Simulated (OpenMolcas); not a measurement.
# Re³⁺ among point charges: CASSCF and CASPT2 levels and susceptibility, part 2 of 2

How does a field of 6 point charges split the states of Re³⁺, and what χT follows?

OpenMolcas 26.06; ANO-RCC-VDZP, DKH2, active space 4 electrons in 5 orbitals (5d), orbitals: per spin and parity. Surroundings: 6 point charges of -1.7 e arranged as an octahedron (Oh), 2.19 Å from the ion. Earlier steps stand in the parts before.

## (7) CASPT2: IPEA 0.25, imaginary shift 0.1 (closed shells correlated: 5s 5p)

Contents of a.inp:

```
>>> COPY JOB001 $Project.JobIph
&CASPT2
Multistate=5 1 2 3 4 5
NoMult
Frozen=14 16
IPEA=0.25
Imaginary=0.1
MaxIter=60
WThr=0.0 0.3 0.05
PrWF=0.5
NoMix
>>> COPY JOB002 $Project.JobIph
&CASPT2
Multistate=45 1 2 3 4 5 6 7 8 9 10 11 12 13 14 15 16 17 18 19 20 21 22
23 24 25 26 27 28 29 30 31 32 33 34 35 36 37 38 39 40 41 42 43 44 45
NoMult
Frozen=14 16
IPEA=0.25
Imaginary=0.1
MaxIter=60
WThr=0.0 0.3 0.05
PrWF=0.5
NoMix
>>> COPY JOB003 $Project.JobIph
&CASPT2
Multistate=50 1 2 3 4 5 6 7 8 9 10 11 12 13 14 15 16 17 18 19 20 21 22
23 24 25 26 27 28 29 30 31 32 33 34 35 36 37 38 39 40 41 42 43 44 45 46
47 48 49 50
NoMult
Frozen=14 16
IPEA=0.25
Imaginary=0.1
MaxIter=60
WThr=0.0 0.3 0.05
PrWF=0.5
NoMix
```

Command:

```console
$ OMP_NUM_THREADS=1 MOLCAS_MEM=1689 MOLCAS_PROJECT=a pymolcas a.inp > a.log
```

The log of the run:

```text
Orbital specifications:
      -----------------------

      Symmetry species                           1   2
                                                ag  au
      Frozen orbitals                           14  16
      Inactive orbitals                          1   3
      Active orbitals                            5   0
      Secondary orbitals                        16  13
      Deleted orbitals                           0   0
      Number of basis functions                 36  32
Type of calculation                        SS-CASPT2
      Fock operator                              state-specific
      IPEA shift                                 0.25
      Real shift                                 0.00
      Imaginary shift                            0.10
      The input orbitals will be transformed to quasi-canonical
Reference energy:      -16682.2079820941
      E2 (Non-variational):      -0.1935082977
      Shift correction:          -0.0000729902
      E2 (Variational):          -0.1935812879
      Total energy:          -16682.4015633819
      Residual norm:              0.0000002497
      Reference weight:           0.96666
      Contributions to the CASPT2 correlation energy
      Active & Virtual Only:         -0.0205947298
      One Inactive Excited:          -0.0900076039
      Two Inactive Excited:          -0.0829059641
Reference energy:      -16682.2079820940
      E2 (Non-variational):      -0.1934831849
      Shift correction:          -0.0000729338
      E2 (Variational):          -0.1935561187
      Total energy:          -16682.4015382127
      Residual norm:              0.0000000668
      Reference weight:           0.96667
      Contributions to the CASPT2 correlation energy
      Active & Virtual Only:         -0.0205946826
      One Inactive Excited:          -0.0899820757
      Two Inactive Excited:          -0.0829064266
::    CASPT2 Root  1     Total energy: -16682.40156338
::    CASPT2 Root  2     Total energy: -16682.40153821
::    CASPT2 Root  3     Total energy: -16682.35718813
::    CASPT2 Root  4     Total energy: -16682.35718813
::    CASPT2 Root  5     Total energy: -16682.35718813
Orbital specifications:
      -----------------------

      Symmetry species                           1   2
                                                ag  au
      Frozen orbitals                           14  16
      Inactive orbitals                          1   3
      Active orbitals                            5   0
      Secondary orbitals                        16  13
      Deleted orbitals                           0   0
      Number of basis functions                 36  32
Type of calculation                        SS-CASPT2
      Fock operator                              state-specific
      IPEA shift                                 0.25
      Real shift                                 0.00
      Imaginary shift                            0.10
      The input orbitals will be transformed to quasi-canonical
Reference energy:      -16682.1687884829
      E2 (Non-variational):      -0.1984951595
      Shift correction:          -0.0001116742
      E2 (Variational):          -0.1986068337
      Total energy:          -16682.3673953166
      Residual norm:              0.0000000728
      Reference weight:           0.96381
      Contributions to the CASPT2 correlation energy
      Active & Virtual Only:         -0.0255818425
      One Inactive Excited:          -0.0883096939
      Two Inactive Excited:          -0.0846036232
Reference energy:      -16682.1687884829
      E2 (Non-variational):      -0.1984785846
      Shift correction:          -0.0001093744
      E2 (Variational):          -0.1985879590
      Total energy:          -16682.3673764419
      Residual norm:              0.0000000708
      Reference weight:           0.96387
      Contributions to the CASPT2 correlation energy
      Active & Virtual Only:         -0.0255629713
      One Inactive Excited:          -0.0883126461
      Two Inactive Excited:          -0.0846029672
::    CASPT2 Root  1     Total energy: -16682.36739532
::    CASPT2 Root  2     Total energy: -16682.36737644
::    CASPT2 Root  3     Total energy: -16682.36734742
::    CASPT2 Root  4     Total energy: -16682.33066764
::    CASPT2 Root  5     Total energy: -16682.33093427
::    CASPT2 Root  6     Total energy: -16682.33228630
::    CASPT2 Root  7     Total energy: -16682.33222282
::    CASPT2 Root  8     Total energy: -16682.33266920
::    CASPT2 Root  9     Total energy: -16682.32973609
::    CASPT2 Root 10     Total energy: -16682.32973691
::    CASPT2 Root 11     Total energy: -16682.32987071
::    CASPT2 Root 12     Total energy: -16682.32439571
::    CASPT2 Root 13     Total energy: -16682.32116671
::    CASPT2 Root 14     Total energy: -16682.30928679
::    CASPT2 Root 15     Total energy: -16682.30965529
::    CASPT2 Root 16     Total energy: -16682.29381596
::    CASPT2 Root 17     Total energy: -16682.29396941
::    CASPT2 Root 18     Total energy: -16682.29400516
::    CASPT2 Root 19     Total energy: -16682.28784970
::    CASPT2 Root 20     Total energy: -16682.28744918
::    CASPT2 Root 21     Total energy: -16682.28744790
::    CASPT2 Root 22     Total energy: -16682.28307700
::    CASPT2 Root 23     Total energy: -16682.28291808
::    CASPT2 Root 24     Total energy: -16682.28282198
::    CASPT2 Root 25     Total energy: -16682.27144997
::    CASPT2 Root 26     Total energy: -16682.27146621
::    CASPT2 Root 27     Total energy: -16682.27200235
::    CASPT2 Root 28     Total energy: -16682.27234660
::    CASPT2 Root 29     Total energy: -16682.27197484
::    CASPT2 Root 30     Total energy: -16682.26645842
Orbital specifications:
      -----------------------

      Symmetry species                           1   2
                                                ag  au
      Frozen orbitals                           14  16
      Inactive orbitals                          1   3
      Active orbitals                            5   0
      Secondary orbitals                        16  13
      Deleted orbitals                           0   0
      Number of basis functions                 36  32
Type of calculation                        SS-CASPT2
      Fock operator                              state-specific
      IPEA shift                                 0.25
      Real shift                                 0.00
      Imaginary shift                            0.10
      The input orbitals will be transformed to quasi-canonical
Reference energy:      -16682.1313662841
      E2 (Non-variational):      -0.2006601190
      Shift correction:          -0.0000967400
      E2 (Variational):          -0.2007568590
      Total energy:          -16682.3321231431
      Residual norm:              0.0000005548
      Reference weight:           0.96375
      Contributions to the CASPT2 correlation energy
      Active & Virtual Only:         -0.0262574718
      One Inactive Excited:          -0.0896125708
      Two Inactive Excited:          -0.0847900764
Reference energy:      -16682.1313662841
      E2 (Non-variational):      -0.2006640137
      Shift correction:          -0.0000967403
      E2 (Variational):          -0.2007607540
      Total energy:          -16682.3321270381
      Residual norm:              0.0000005548
      Reference weight:           0.96375
      Contributions to the CASPT2 correlation energy
      Active & Virtual Only:         -0.0262594361
      One Inactive Excited:          -0.0896129435
      Two Inactive Excited:          -0.0847916341
::    CASPT2 Root  1     Total energy: -16682.33212314
::    CASPT2 Root  2     Total energy: -16682.33212704
::    CASPT2 Root  3     Total energy: -16682.33187857
::    CASPT2 Root  4     Total energy: -16682.32801031
::    CASPT2 Root  5     Total energy: -16682.32817043
::    CASPT2 Root  6     Total energy: -16682.31103941
::    CASPT2 Root  7     Total energy: -16682.29541847
::    CASPT2 Root  8     Total energy: -16682.29688613
::    CASPT2 Root  9     Total energy: -16682.29694572
::    CASPT2 Root 10     Total energy: -16682.29708859
::    CASPT2 Root 11     Total energy: -16682.29150810
::    CASPT2 Root 12     Total energy: -16682.29133129
::    CASPT2 Root 13     Total energy: -16682.29137368
::    CASPT2 Root 14     Total energy: -16682.28949047
::    CASPT2 Root 15     Total energy: -16682.29020540
::    CASPT2 Root 16     Total energy: -16682.25193278
::    CASPT2 Root 17     Total energy: -16682.25192642
::    CASPT2 Root 18     Total energy: -16682.25192000
::    CASPT2 Root 19     Total energy: -16682.25000071
::    CASPT2 Root 20     Total energy: -16682.25004048
::    CASPT2 Root 21     Total energy: -16682.24929245
::    CASPT2 Root 22     Total energy: -16682.24329956
::    CASPT2 Root 23     Total energy: -16682.24291834
::    CASPT2 Root 24     Total energy: -16682.24291075
::    CASPT2 Root 25     Total energy: -16682.24764490
::    CASPT2 Root 26     Total energy: -16682.24718109
::    CASPT2 Root 27     Total energy: -16682.24691692
::    CASPT2 Root 28     Total energy: -16682.23227297
::    CASPT2 Root 29     Total energy: -16682.22030226
::    CASPT2 Root 30     Total energy: -16682.21978817
```

Time for this run: 10 s (1 thread, shared host).

SS-CASPT2: lowest energy less the reference's lowest, -0.1936 hartree; reference weights 0.941 to 0.967.

Spin-free states, with their symmetry labels:

```csv
state,degeneracy,E (cm-1),free-ion L (%)
5E,2,0,D (100)
3T1,3,7501,H (46)
5T2,3,9736,D (100)
3T1,3,15178,H (45)
1T2,3,15255,G (52)
3E,2,15528,H (90)
3T2,3,15752,F (53)
1E,2,16123,I (71)
3A2,1,16934,F (100)
3A1,1,17642,G (100)
1A1,1,19865,G (41)
3E,2,20209,G (61)
1T2,3,22952,I (61)
1A2,1,23293,I (95)
3T1,3,23620,H (55)
1T1,3,24174,I (47)
1E,2,24516,D (56)
3T2,3,25013,H (46)
3T1,3,26032,F (38)
3T2,3,28409,D (36)
3E,2,28552,D (62)
3T2,3,29630,D (44)
3T1,3,31550,P (42)
1T2,3,32839,I (88)
```

With spin-orbit coupling:

```json
{"E (cm-1)": "0", "Degeneracy": "1", "Label": "A1", "2S+1": "5"}
{"E (cm-1)": "3270", "Degeneracy": "3", "Label": "T1", "2S+1": "5"}
{"E (cm-1)": "5310", "Degeneracy": "2", "Label": "E", "2S+1": "5"}
{"E (cm-1)": "6030", "Degeneracy": "3", "Label": "T2", "2S+1": "5"}
{"E (cm-1)": "6910", "Degeneracy": "1", "Label": "A2", "2S+1": "5"}
{"E (cm-1)": "11810", "Degeneracy": "3", "Label": "T2", "2S+1": "3"}
{"E (cm-1)": "12130", "Degeneracy": "1", "Label": "A1", "2S+1": "3"}
{"E (cm-1)": "12950", "Degeneracy": "3", "Label": "T1", "2S+1": "3"}
{"E (cm-1)": "12970", "Degeneracy": "2", "Label": "E", "2S+1": "3"}
{"E (cm-1)": "14090", "Degeneracy": "1", "Label": "A1", "2S+1": "5"}
{"E (cm-1)": "14910", "Degeneracy": "3", "Label": "T2", "2S+1": "5"}
{"E (cm-1)": "14970", "Degeneracy": "3", "Label": "T1", "2S+1": "5"}
{"E (cm-1)": "15770", "Degeneracy": "3", "Label": "T1", "2S+1": "5"}
{"E (cm-1)": "15970", "Degeneracy": "2", "Label": "E", "2S+1": "3"}
{"E (cm-1)": "16400", "Degeneracy": "3", "Label": "T2", "2S+1": "3"}
{"E (cm-1)": "20160", "Degeneracy": "3", "Label": "T2", "2S+1": "3"}
{"E (cm-1)": "20640", "Degeneracy": "3", "Label": "T1", "2S+1": "3"}
{"E (cm-1)": "21620", "Degeneracy": "2", "Label": "E", "2S+1": "1"}
{"E (cm-1)": "22070", "Degeneracy": "3", "Label": "T2", "2S+1": "3"}
{"E (cm-1)": "22150", "Degeneracy": "3", "Label": "T1", "2S+1": "3"}
{"E (cm-1)": "22560", "Degeneracy": "1", "Label": "A1", "2S+1": "3"}
{"E (cm-1)": "23690", "Degeneracy": "3", "Label": "T1", "2S+1": "3"}
{"E (cm-1)": "23990", "Degeneracy": "2", "Label": "E", "2S+1": "3"}
{"E (cm-1)": "24070", "Degeneracy": "3", "Label": "T2", "2S+1": "3"}
```

Powder χT (cm³ K/mol): 0.00 at 2 K, 0.00 at 5 K, 0.00 at 10 K, 0.01 at 20 K, 0.02 at 50 K, 0.05 at 100 K, 0.07 at 150 K, 0.09 at 200 K, 0.12 at 250 K, 0.14 at 300 K.

A ligand-field fit to the states below 45000 cm-1 gives 10Dq = 10087 cm-1, B = 597 cm-1 and C = 3008 cm-1 (C/B = 5.04), with a deviation of 506 cm-1.

## (8) The methods side by side

A. CASSCF
B. SS-CASPT2, IPEA 0.25, imaginary shift 0.1 (closed shells correlated: 5s 5p)

| method | ground state | first state of that spin (cm-1) | first gap with spin-orbit (cm-1) | χT at 300 K |
| --- | --- | --- | --- | --- |
| A | 5E | 5T2 9396 | 2976.1 | 0.16 |
| B | 5E | 5T2 9736 | 3269.1 | 0.14 |

## (9) Outcome

The summary covers parts 1 to 2.

| quantity | value |
| --- | --- |
| method | SS-CASPT2, IPEA 0.25, imaginary shift 0.1 (closed shells correlated: 5s 5p) |
| spin-free ground state | 5E, 2-fold in its orbital part |
| first state of the same spin within the active space | 5T2 at 9740 cm⁻¹ |
| lowest level | 1-fold A1 |
| next level | 3269.1 cm⁻¹ |
| χT at 300 K | 0.14 cm³ K/mol |
| effective moment at 300 K | 1.06 μB |

Cost by method:

```
                                              method  time of its own steps  time with the reference
                                           A. CASSCF                   26 s                     26 s
B. SS-CASPT2, IPEA 0.25, imaginary shift 0.1, +5s 5p                   10 s                     36 s
```

Times are of one thread on a shared host.

What this shows: The spin-free ground state (5E) comes to 100 % from free-ion D terms and keeps the highest spin of the shell. χT at 300 K is 0.14, against 3.01 cm³ K/mol for the spin alone, so spin-orbit coupling lowers it. An active space of the d shell alone favours high spin; real ions in strong fields can be low spin. A ligand-field fit to the states below 45000 cm-1 gives 10Dq = 10087 cm-1, B = 597 cm-1 and C = 3008 cm-1 (C/B = 5.04), with a deviation of 506 cm-1. CASPT2 does not keep the components of a term degenerate, and the means are used. An orbital doublet at a regular site is open to a Jahn-Teller distortion, which this geometry leaves out. The field of point charges can differ much from that of real complexes. With metal d orbitals alone active, the gaps between spin states are rough; where two lie within a few thousand cm-1, their order is open. This is an electrostatic model: the charges have no orbitals.

Time and hardware: of two timed runs behind this, the shorter needed 10 s of wall time and the longer 26 s, on one thread (processor not recorded).
